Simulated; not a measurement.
# In4Te3: one candidate structure

Aim: relax In4Te3 from this start, structure listed in a database for this formula (Pnnm, No. 58), and see where it ends.

Method: DFT PBE, scalar-relativistic, plane waves, PAW.

### 1 The system as given

The structure is orthorhombic, space group Pnnm (No. 58). Conventional cell: a = 12.974 Å, b = 16.009 Å, c = 4.473 Å, α = 90.00°, β = 90.00°, γ = 90.00°. In (site symmetry m) is surrounded by 1 In at 2.83 Å and 3 Te at 2.85 to 2.92 Å. In (site symmetry m) has 2 In at 2.80 to 2.83 Å and 2 Te at 3.03 Å as nearest neighbours. In (site symmetry m) is surrounded by 5 Te at 3.17 to 3.56 Å and 1 In at 3.63 Å. Around In (site symmetry m) lie 1 In at 2.80 Å and 3 Te at 2.86 to 2.91 Å. Around Te (site symmetry m) lie 3 In at 2.86 to 3.17 Å. Te (site symmetry m) is surrounded by 5 In at 2.85 to 3.33 Å. Around Te (site symmetry m) lie 5 In at 2.91 to 3.56 Å.

Structure file:

```
In Te
1.0
    12.97434    0.00000    0.00000
     0.00000   16.00885    0.00000
     0.00000    0.00000    4.47253
In Te
16 12
Direct
  0.65408 0.28503 0.00000
  0.34592 0.71497 0.00000
  0.47308 0.18641 0.00000
  0.60809 0.57217 0.00000
  0.15408 0.21497 0.50000
  0.89191 0.07217 0.50000
  0.35436 0.04017 0.00000
  0.84592 0.78503 0.50000
  0.14564 0.54017 0.50000
  0.52692 0.81359 0.00000
  0.85436 0.45983 0.50000
  0.64564 0.95983 0.00000
  0.10809 0.92783 0.50000
  0.97308 0.31359 0.50000
  0.02692 0.68641 0.50000
  0.39191 0.42783 0.00000
  0.35208 0.92873 0.50000
  0.86086 0.22458 0.00000
  0.85208 0.57127 0.00000
  0.14199 0.09858 0.00000
  0.13914 0.77542 0.00000
  0.64792 0.07127 0.50000
  0.36086 0.27542 0.50000
  0.64199 0.40142 0.50000
  0.85801 0.90142 0.00000
  0.14792 0.42873 0.00000
  0.35801 0.59858 0.50000
  0.63914 0.72458 0.50000
```

### 2 Quick check of gap, pressure and forces

Input file input.yaml:

```yaml
crystal:
  lattice:
    - [12.97434307, 0.0, 0.0]
    - [0.0, 16.0088452, 0.0]
    - [0.0, 0.0, 4.47252729]
  atoms:
    - { symbol: In, position: [0.65408395, 0.2850281, 0.0] }
    - { symbol: In, position: [0.34591605, 0.7149719, 0.0] }
    - { symbol: In, position: [0.47308402, 0.18641266, 0.0] }
    - { symbol: In, position: [0.60808755, 0.57216913, 0.0] }
    - { symbol: In, position: [0.15408395, 0.2149719, 0.5] }
    - { symbol: In, position: [0.89191245, 0.07216913, 0.5] }
    - { symbol: In, position: [0.35436309, 0.04016753, 0.0] }
    - { symbol: In, position: [0.84591605, 0.7850281, 0.5] }
    - { symbol: In, position: [0.14563691, 0.54016753, 0.5] }
    - { symbol: In, position: [0.52691598, 0.81358734, 0.0] }
    - { symbol: In, position: [0.85436309, 0.45983247, 0.5] }
    - { symbol: In, position: [0.64563691, 0.95983247, 0.0] }
    - { symbol: In, position: [0.10808755, 0.92783087, 0.5] }
    - { symbol: In, position: [0.97308402, 0.31358734, 0.5] }
    - { symbol: In, position: [0.02691598, 0.68641266, 0.5] }
    - { symbol: In, position: [0.39191245, 0.42783087, 0.0] }
    - { symbol: Te, position: [0.35208128, 0.92873266, 0.5] }
    - { symbol: Te, position: [0.86086126, 0.22457512, 0.0] }
    - { symbol: Te, position: [0.85208128, 0.57126734, 0.0] }
    - { symbol: Te, position: [0.14198965, 0.09857517, 0.0] }
    - { symbol: Te, position: [0.13913874, 0.77542488, 0.0] }
    - { symbol: Te, position: [0.64791872, 0.07126734, 0.5] }
    - { symbol: Te, position: [0.36086126, 0.27542488, 0.5] }
    - { symbol: Te, position: [0.64198965, 0.40142483, 0.5] }
    - { symbol: Te, position: [0.85801035, 0.90142483, 0.0] }
    - { symbol: Te, position: [0.14791872, 0.42873266, 0.0] }
    - { symbol: Te, position: [0.35801035, 0.59857517, 0.5] }
    - { symbol: Te, position: [0.63913874, 0.72457512, 0.5] }
basis:
  ecutwfc: 420
kpoints:
  mp_grid: { grid: [2, 1, 4] }
hamiltonian:
  xc: pbe
scf:
  occupations: { method: gaussian, width: 0.1 }
  lower_state_search: "off"
output:
  forces: true
  stress: true
  eigenvalues: true
```

Started as:

```bash
dft run input.yaml --threads 4 --pin off --max-ram 10240MiB --backend cpu --events-out ev --progress --plain --runs-dir out
```

The log of the run, cut to the lines that bear on the results:

```text
Warning: RAYON_NUM_THREADS=4 ignored (pool sized by the plan → 4); use --threads N
[...]
Pseudopotentials: kind: paw
Pseudopotential: In, paw, valence charge 13, recommended cutoff 420 eV (normal), In.paw
Pseudopotential: Te, paw, valence charge 16, recommended cutoff 420 eV (normal), Te.paw
Functional definition: PBE
[...]
Crystal: 28 atoms, lattice volume = 928.963 Å³
Basis set: ecut = 420 eV, 18185 PW (Γ), exchange–correlation on 180×216×60 points (8 copies of the dense FFT grid, shifted against one another)
Bands: 240, of which v1, the nominal top of the filled ones, is band 200 counted from 1 (199 counted from 0)
Symmetry: 8 space group operations
Space group: Pnnm (ITA 58), of the structure as read, at distance tolerance 9.8e-5 Å
k-points: 6 of 8
[...]
SCF iter   1: F=—  HF=-173332.862279 eV  |F-HF|=—  |Δ(HF+E_count)|=         —  Δρ=1.51e-3  dr2=6.08e-2  ethr=1.77e-3  ⟨swp⟩=6.0  Hψ=5901  notcnv=0  defer=26
[...]
SCF iter   8: F=-173332.848797 eV  HF=-173332.848797 eV  |F-HF|=4.37e-9  |Δ(HF+E_count)|=   1.50e-7  Δρ=1.70e-6  dr2=4.63e-8  ethr=2.50e-11  ⟨swp⟩=12.0  Hψ=5895  notcnv=0
[...]
SCF converged after 8 iterations
Free energy (F): -173332.848797 eV
[...]
E sigma→0 (E₀):  -173332.846051 eV
Entropy (-TS):   -0.005493 eV (-0.196 meV/atom)
Fermi energy:    7.877603 eV
[...]
--- Forces (eV/Å), atoms counted from 1 ---
  atom   1  In     0.02724371     0.00231990     0.00000000
  atom   2  In    -0.02724371    -0.00231990     0.00000000
  atom   3  In     0.01038563    -0.01766405     0.00000000
  atom   4  In    -0.06039731    -0.00824017     0.00000000
  atom   5  In     0.02724371    -0.00231990     0.00000000
  atom   6  In     0.06039731    -0.00824017     0.00000000
  atom   7  In     0.01990376    -0.00732441     0.00000000
  atom   8  In    -0.02724371     0.00231990     0.00000000
[...]
--- Stress (GPa, compression-positive) ---
        1.057176       0.000000       0.000000
        0.000000       0.822649       0.000000
        0.000000       0.000000       1.046387
  P = ⅓ Tr σ = 0.9754 GPa (9.754 kbar)
--- Band table (eV; the first three rows and the last of 6) ---
[...]
```

Wall time 23 s (4 threads of AMD EPYC 7R13 (Zen 3), shared host); peak memory 4.4 GiB.

From the probe: pressure 1.0 GPa, largest force 0.21 eV/Å, gap on this mesh 0.19 eV. By this gap the next run takes a mesh of 4×4×8 and a smearing of 0.01 eV.

### 3 Full relaxation

Changes to input.yaml since step 2:

```diff
@@ -37,3 +37,3 @@
 kpoints:
-  mp_grid: { grid: [2, 1, 4] }
+  mp_grid: { grid: [4, 4, 8] }
 hamiltonian:
@@ -41,4 +41,3 @@
 scf:
-  occupations: { method: gaussian, width: 0.1 }
-  lower_state_search: "off"
+  occupations: { method: gaussian, width: 0.01 }
 output:
@@ -47 +46,6 @@
   eigenvalues: true
+relax:
+  adjacent_minimum: "off"
+  f_tol: 0.01
+  max_steps: 80
+  cell: { stress_tol: 0.05 }
```

Started as:

```bash
dft run input.yaml --threads 4 --pin off --max-ram 10240MiB --backend cpu --events-out ev --progress --plain --runs-dir out
```

The log of the run:

```text
Warning: RAYON_NUM_THREADS=4 ignored (pool sized by the plan → 4); use --threads N
Engine: dft, x86_64-unknown-linux-gnu
[... 4 set-up lines as earlier in the session ...]
  parameter kappa = 0.804
  parameter beta = 0.06672455060314922
  exchange = pbe_x(kappa = kappa, mu = beta*pi^2/3)
  correlation = pbe_c(beta = beta)
Crystal: 28 atoms, lattice volume = 928.963 Å³
Basis set: ecut = 420 eV, 18185 PW (Γ), exchange–correlation on 180×216×60 points (8 copies of the dense FFT grid, shifted against one another)
Bands: 240, of which v1, the nominal top of the filled ones, is band 200 counted from 1 (199 counted from 0)
[... 2 set-up lines as earlier in the session ...]
k-points: 45 of 128
Non-local potential: In, projectors of the file, l = 0: 2, l = 1: 2, l = 2: 2, l = 3: 2
Non-local potential: Te, projectors of the file, l = 0: 2, l = 1: 2, l = 2: 2, l = 3: 2
PAW form: soft (Blöchl's): semilocal exchange-correlation on the pseudo side does not see the compensation charge
PAW one-centre angular grid: In, 590 points (default); XC on 64 Gauss nodes
PAW one-centre angular grid: Te, 590 points (default); XC on 64 Gauss nodes
Initial density: superposition of atomic densities (neutral atoms: chi_scale 0, normalization atom), corrected by the library's trained network
Initial wavefunctions: pseudopotential atomic-orbital guess
Functional: x = pbe(κ = 0.804, μ = 0.2195149727645171), c = pbe(β = 0.06672455060314922)
SCF iter   1: F=—  HF=-173332.955221 eV  |F-HF|=—  |Δ(HF+E_count)|=         —  Δρ=1.55e-3  dr2=6.63e-2  ethr=1.77e-3  ⟨swp⟩=6.1  Hψ=43306  notcnv=0  defer=338
preconditioner: auto → Resta (q_TF=auto, 2.371 Å⁻¹)  ε∞=3.4  [insulator: Δε(μ)=0.193 eV  Ē_g=13.271 eV  σ=0.010 eV  W_gap=1.00  n_scr=206 (ndim 8)  ℏωp=20.4 eV  f_vac=0.019  D(μ)=0.00/eV (n_scr^D=0)  ε∞_Penn≈3.4]
SCF iter   2: F=—  HF=-173332.939273 eV  |F-HF|=—  |Δ(HF+E_count)|=   1.59e-2  Δρ=8.17e-4  dr2=9.34e-3  ethr=1.66e-5  ⟨swp⟩=3.0  Hψ=17022  notcnv=0  defer=1546
SCF iter   3: F=—  HF=-173332.939715 eV  |F-HF|=—  |Δ(HF+E_count)|=   4.41e-4  Δρ=2.97e-4  dr2=1.48e-3  ethr=2.33e-6  ⟨swp⟩=2.0  Hψ=12167  notcnv=0  defer=1546
SCF iter   4: F=—  HF=-173332.940003 eV  |F-HF|=—  |Δ(HF+E_count)|=   2.88e-4  Δρ=1.02e-4  dr2=1.58e-4  ethr=3.70e-7  ⟨swp⟩=2.0  Hψ=11615  notcnv=0  defer=1546
SCF iter   5: F=—  HF=-173332.940083 eV  |F-HF|=—  |Δ(HF+E_count)|=   7.97e-5  Δρ=3.05e-5  dr2=1.60e-5  ethr=3.94e-8  ⟨swp⟩=2.0  Hψ=12086  notcnv=0  defer=1546
SCF iter   6: F=—  HF=-173332.940070 eV  |F-HF|=—  |Δ(HF+E_count)|=   1.27e-5  Δρ=1.12e-5  dr2=1.57e-6  ethr=3.99e-9  ⟨swp⟩=2.3  Hψ=14213  notcnv=0  defer=1546
SCF iter   7: F=—  HF=-173332.940072 eV  |F-HF|=—  |Δ(HF+E_count)|=   1.75e-6  Δρ=3.13e-6  dr2=1.55e-7  ethr=3.94e-10  ⟨swp⟩=3.0  Hψ=18134  notcnv=0  defer=1546
SCF iter   8: F=-173332.940072 eV  HF=-173332.940072 eV  |F-HF|=5.30e-9  |Δ(HF+E_count)|=   6.87e-8  Δρ=1.10e-6  dr2=1.93e-8  ethr=2.50e-11  ⟨swp⟩=11.6  Hψ=56940  notcnv=0
SCF 1 converged in 8 iterations: F = -173332.940072 eV  dr2 = 1.93e-8
relax step   1: F+E_penalty+E_count = -173332.94007174 eV  Δ(F+E_penalty+E_count) = +0.000e0 eV  max|allowed force component| = 1.575e-1 eV/Å  Δτ_max = 0.0000 Å  P = +0.972 GPa  Ω = 928.963 Å³  (8 SCF iters, dr2 threshold 1.00e-7 eV, accepted)
[... 13 lines left out ...]
relax step   2: F+E_penalty+E_count = -173333.00181571 eV  Δ(F+E_penalty+E_count) = -6.174e-2 eV  max|allowed force component| = 1.018e-1 eV/Å  Δτ_max = 0.0560 Å  P = -0.426 GPa  Ω = 958.600 Å³  energy of the carried Pulay correction = -5.783e-3 eV  (6 SCF iters, dr2 threshold 2.61e-6 eV, accepted)
[... 11 lines left out ...]
relax step   3: F+E_penalty+E_count = -173333.02878585 eV  Δ(F+E_penalty+E_count) = -2.697e-2 eV  max|allowed force component| = 1.650e-2 eV/Å  Δτ_max = 0.0209 Å  P = -0.022 GPa  Ω = 948.801 Å³  energy of the carried Pulay correction = -3.904e-3 eV  (6 SCF iters, dr2 threshold 6.48e-7 eV, accepted)
[... 12 lines left out ...]
relax step   4: F+E_penalty+E_count = -173333.03000208 eV  Δ(F+E_penalty+E_count) = -1.216e-3 eV  max|allowed force component| = 9.013e-3 eV/Å  Δτ_max = 0.0105 Å  P = +0.011 GPa  Ω = 948.069 Å³  energy of the carried Pulay correction = -3.762e-3 eV  (7 SCF iters, dr2 threshold 1.70e-8 eV, accepted)
[... 14 lines left out ...]
relax step   5: F+E_penalty+E_count = -173333.03059070 eV  Δ(F+E_penalty+E_count) = -5.886e-4 eV  max|allowed force component| = 4.643e-3 eV/Å  Δτ_max = 0.0102 Å  P = +0.016 GPa  Ω = 947.616 Å³  energy of the carried Pulay correction = -3.675e-3 eV  (8 SCF iters, accepted)
[... 11 lines left out ...]
relax step   6: F+E_penalty+E_count = -173333.03422263 eV  Δ(F+E_penalty+E_count) = -3.632e-3 eV  max|allowed force component| = 4.606e-3 eV/Å  Δτ_max = 0.0000 Å  P = +0.015 GPa  Ω = 947.616 Å³  stress off target by 1.96e-2 GPa  SCF on the basis re-selected at this cell (its energy is not comparable with the rows above)  (6 SCF iters)
basis re-selected at this cell: Δ(F+E_penalty+E_count) = -3.632e-3 eV, ΔP = -0.001 GPa vs the last step (what re-selecting the basis moved, of the pressure what is left beyond the Pulay correction that the steps carried, after the strain that the cell walked since its last selection, with what the two solves' SCF thresholds leave and, on support functions, any second-order correction that the steps lacked; it is no measure of the basis error at this ecutwfc). The dense FFT grid was sized anew with the basis: this SCF ran on 90×108×32 points, the steps before it on 90×108×30, so part of this shift can come from that change (see relax.cell in the input reference). This SCF's stress stands 1.96e-2 GPa from its target on what of the cell is left free (relax.cell.stress_tol is 5.00e-2 GPa) and its largest allowed force component is 4.61e-3 eV/Å (relax.f_tol is 1.00e-2 eV/Å): within both
SCF converged after 6 iterations
Free energy (F): -173333.034223 eV
Harris-Foulkes:  -173333.034223 eV  (|F-HF|=1.75e-10)
Internal energy: -173333.034223 eV  (E = F + TS)
E sigma→0 (E₀):  -173333.034223 eV
Fermi energy:    7.614645 eV
--- Per-component energies (eV) ---
  E_band       = -4215.030107
  E_kinetic    = 6016.672115
  E_local      = -36499.090215  (includes V_loc(G=0)·N_el)
  E_nonlocal   = 2142.229089
  E_hartree    = 18161.145911
  E_xc         = -4934.474076
  E_vxc        = -2832.225886  (∫ρ·V_xc dr)
  E_paw        = -122396.041040  (= ΣΔE_a)
  E_vpaw       = -9364.905419  (= ΣTr[D̂ρ^β])
  E_aug_tail   = -0.001842  (compensation charges beyond the density's cutoff)
  E_ewald      = -35823.474163
  E_smearing   = -0.000000  (= −TS)
  E_closure    = -0.000000  (closes the sum)
  Σ components = -173333.034223   (vs F -173333.034223, Δ=0.00e0)
--- Forces (eV/Å), atoms counted from 1 ---
  atom   1  In    -0.00005774     0.00006246     0.00000000
  atom   2  In     0.00005774    -0.00006246    -0.00000000
  atom   3  In     0.00311836    -0.00023763     0.00000000
  atom   4  In     0.00058454    -0.00210253     0.00000000
  atom   5  In    -0.00005774    -0.00006246     0.00000000
  atom   6  In    -0.00058454    -0.00210253     0.00000000
  atom   7  In    -0.00033397     0.00176595    -0.00000000
  atom   8  In     0.00005774     0.00006246    -0.00000000
  atom   9  In     0.00033397     0.00176595    -0.00000000
  atom  10  In    -0.00311836     0.00023763    -0.00000000
  atom  11  In    -0.00033397    -0.00176595     0.00000000
  atom  12  In     0.00033397    -0.00176595     0.00000000
  atom  13  In     0.00058454     0.00210253    -0.00000000
  atom  14  In     0.00311836     0.00023763    -0.00000000
  atom  15  In    -0.00311836    -0.00023763     0.00000000
  atom  16  In    -0.00058454     0.00210253    -0.00000000
  atom  17  Te    -0.00345774    -0.00325902     0.00000000
  atom  18  Te     0.00239838    -0.00460576     0.00000000
  atom  19  Te    -0.00345774     0.00325902     0.00000000
  atom  20  Te    -0.00144201    -0.00335076    -0.00000000
  atom  21  Te    -0.00239838     0.00460576    -0.00000000
  atom  22  Te     0.00345774     0.00325902    -0.00000000
  atom  23  Te     0.00239838     0.00460576     0.00000000
  atom  24  Te    -0.00144201     0.00335076    -0.00000000
  atom  25  Te     0.00144201     0.00335076     0.00000000
  atom  26  Te     0.00345774    -0.00325902    -0.00000000
  atom  27  Te     0.00144201    -0.00335076     0.00000000
  atom  28  Te    -0.00239838    -0.00460576    -0.00000000
  max |Σ_I F_I| component: 2.60e-18 eV/Å
--- Stress (GPa, compression-positive) ---
        0.014292       0.000000       0.000000
        0.000000       0.010950       0.000000
        0.000000       0.000000       0.019565
  P = ⅓ Tr σ = 0.0149 GPa (0.149 kbar)
--- Band table (eV; the first three rows and the last of 45) ---
  k-point 0: bands = ["-29.0936", "-29.0936", "-29.0936", "-29.0936", "-29.0921", "-29.0921", "-29.0921", "-29.0921", "-29.0669", "-29.0669", "-29.0669", "-29.0669", "-29.0604", "-29.0604", "-29.0604", "-29.0604", "-29.0525", "-29.0525", "-29.0524", "-29.0524", "-29.0174", "-29.0174", "-29.0174", "-29.0174", "-29.0057", "-29.0057", "-29.0057", "-29.0057", "-28.9888", "-28.9888", "-28.9888", "-28.9888", "-28.9582", "-28.9582", "-28.9582", "-28.9582", "-28.9536", "-28.9536", "-28.9536", "-28.9536", "-28.8951", "-28.8951", "-28.8951", "-28.8951", "-28.8949", "-28.8949", "-28.8949", "-28.8949", "-28.8387", "-28.8387", "-28.8386", "-28.8386", "-28.8051", "-28.8051", "-28.8049", "-28.8049", "-28.7984", "-28.7984", "-28.7983", "-28.7983", "-7.2846", "-7.2842", "-7.2839", "-7.2835", "-7.1264", "-7.1242", "-7.1239", "-7.1221", "-7.0872", "-7.0870", "-7.0862", "-7.0851", "-7.0847", "-7.0847", "-7.0815", "-7.0804", "-7.0551", "-7.0540", "-7.0538", "-7.0537", "-7.0535", "-7.0520", "-7.0414", "-7.0388", "-7.0241", "-7.0217", "-7.0210", "-7.0164", "-7.0061", "-7.0051", "-6.9994", "-6.9964", "-6.9793", "-6.9781", "-6.9693", "-6.9692", "-6.9675", "-6.9634", "-6.9561", "-6.9527", "-6.8857", "-6.8851", "-6.8848", "-6.8845", "-6.8739", "-6.8736", "-6.8712", "-6.8704", "-6.7490", "-6.7487", "-6.7470", "-6.7470", "-6.7332", "-6.7325", "-6.7309", "-6.7291", "-6.6488", "-6.6445", "-6.6442", "-6.6396", "-6.6388", "-6.6350", "-6.6349", "-6.6346", "-6.6335", "-6.6326", "-6.6323", "-6.6318", "-6.6243", "-6.6239", "-6.6173", "-6.6159", "-6.6028", "-6.6027", "-6.5982", "-6.5954", "-6.5837", "-6.5837", "-6.5610", "-6.5608", "-4.0330", "-3.8077", "-3.7622", "-3.7565", "-3.5077", "-3.4962", "-3.4025", "-3.2958", "-3.2564", "-3.1800", "-3.0984", "-2.9475", "1.0147", "1.4338", "1.4755", "1.6394", "2.0584", "2.1853", "2.2836", "2.5247", "2.6343", "2.6892", "3.0089", "3.2314", "3.2701", "3.3411", "3.7376", "4.2427", "4.4978", "4.6898", "4.8591", "5.0197", "5.0702", "5.3667", "5.4631", "5.4848", "5.4851", "5.6356", "5.7279", "5.7725", "5.8029", "5.8763", "5.9376", "5.9742", "6.0068", "6.0357", "6.1786", "6.2766", "6.3699", "6.3801", "6.5322", "6.5637", "6.5652", "6.6317", "6.8465", "6.9775", "7.0540", "7.2185", "7.3519", "7.5415", "7.6878", "7.8691", "8.5202", "8.5725", "8.6545", "8.9932", "9.0508", "9.1174", "9.2880", "9.7953", "9.7954", "9.8030", "9.8679", "9.8921", "9.9162", "10.1122", "10.2436", "10.2446", "10.3029", "10.3273", "10.6587", "10.7630", "10.8478", "10.9648", "10.9729", "11.0649", "11.3429", "11.3900", "11.4020", "11.6002", "11.7070", "11.7403", "11.8057", "11.8266", "11.8367", "12.0068", "12.1478", "12.2121", "12.2613", "12.2989"]
[... 3 lines left out ...]
--- Relaxed structure (5 steps of the walk, 5 accepted, 1 SCFs on fresh bases) ---
  F+E_penalty+E_count = -173333.03422263 eV   max|allowed force component| = 4.606e-3 eV/Å   (the final SCF, on the basis selected at the relaxed cell)
  cell:  # Å, volume = 947.6161 Å³
    - [13.035649088572638, 0.0, 0.0]
    - [0.0, 16.107977968213195, 0.0]
    - [0.0, 0.0, 4.512931510532155]
  atoms:
    - { symbol: In, position: [0.6571341619270322, 0.2848631608397929, 0.0] }
    - { symbol: In, position: [0.34286583807296783, 0.7151368391602071, 0.0] }
    - { symbol: In, position: [0.4747711648324468, 0.18503954192121322, 0.0] }
    - { symbol: In, position: [0.6083769755392625, 0.5712166067161838, 0.0] }
    - { symbol: In, position: [0.15713416192703217, 0.21513683916020704, 0.5000000000000001] }
    - { symbol: In, position: [0.8916230244607376, 0.07121660671618363, 0.5000000000000001] }
    - { symbol: In, position: [0.35338330525425354, 0.03865398185513032, 0.0] }
    - { symbol: In, position: [0.842865838072968, 0.7848631608397929, 0.5000000000000001] }
    - { symbol: In, position: [0.14661669474574654, 0.5386539818551304, 0.5000000000000001] }
    - { symbol: In, position: [0.5252288351675533, 0.8149604580787869, 0.0] }
    - { symbol: In, position: [0.8533833052542538, 0.4613460181448697, 0.5000000000000001] }
    - { symbol: In, position: [0.6466166947457465, 0.9613460181448698, 0.0] }
    - { symbol: In, position: [0.10837697553926241, 0.9287833932838163, 0.5000000000000001] }
    - { symbol: In, position: [0.9747711648324471, 0.31496045807878686, 0.5000000000000001] }
    - { symbol: In, position: [0.02522883516755322, 0.6850395419212132, 0.5000000000000001] }
    - { symbol: In, position: [0.3916230244607377, 0.42878339328381637, 0.0] }
    - { symbol: Te, position: [0.35398978643522144, 0.9265794046611098, 0.5000000000000001] }
    - { symbol: Te, position: [0.8645414574552942, 0.22407048643734023, 0.0] }
    - { symbol: Te, position: [0.8539897864352215, 0.5734205953388902, 0.0] }
    - { symbol: Te, position: [0.14007164139382144, 0.09768995300192206, 0.0] }
    - { symbol: Te, position: [0.1354585425447058, 0.7759295135626597, 0.0] }
    - { symbol: Te, position: [0.6460102135647787, 0.07342059533889012, 0.5000000000000001] }
    - { symbol: Te, position: [0.3645414574552942, 0.2759295135626598, 0.5000000000000001] }
    - { symbol: Te, position: [0.6400716413938216, 0.402310046998078, 0.5000000000000001] }
    - { symbol: Te, position: [0.8599283586061786, 0.9023100469980778, 0.0] }
    - { symbol: Te, position: [0.14601021356477867, 0.42657940466110994, 0.0] }
    - { symbol: Te, position: [0.35992835860617856, 0.5976899530019222, 0.5000000000000001] }
    - { symbol: Te, position: [0.635458542544706, 0.7240704864373404, 0.5000000000000001] }
```

Wall time 20 min (4 threads of AMD EPYC 7R13 (Zen 3), shared host); peak memory 8.4 GiB.

The steps of the relaxation:

```
step  E - E(step 1) (eV/cell)  largest force component (eV/Å)  pressure (GPa)  volume (Å³)
   1                   0.0000                          0.1575            0.97       928.96
   2                  -0.0617                          0.1018           -0.43       958.60
   3                  -0.0887                          0.0165           -0.02       948.80
   4                  -0.0899                          0.0090            0.01       948.07
   5                  -0.0905                          0.0046            0.02       947.62
   6                  -0.0942                          0.0046            0.01       947.62
```

Step 1 is the start. Step 6 repeats the geometry before it on a plane-wave basis chosen anew for that cell, so its energy need not be comparable with the rows above.

|  | before | after | change |
| --- | --- | --- | --- |
| a (Å) | 12.974 | 13.036 | +0.5 % |
| b (Å) | 16.009 | 16.108 | +0.6 % |
| c (Å) | 4.473 | 4.513 | +0.9 % |
| volume (Å³/atom) | 33.18 | 33.84 | +2.0 % |
| shortest distance (Å) | 2.802 | 2.840 | +1.3 % |
| space group (0.01 Å) | Pnnm | Pnnm | same |

The run keeps the 8 symmetry operations of the start, so it could not have lowered the symmetry.

[end of part 1 of 2]
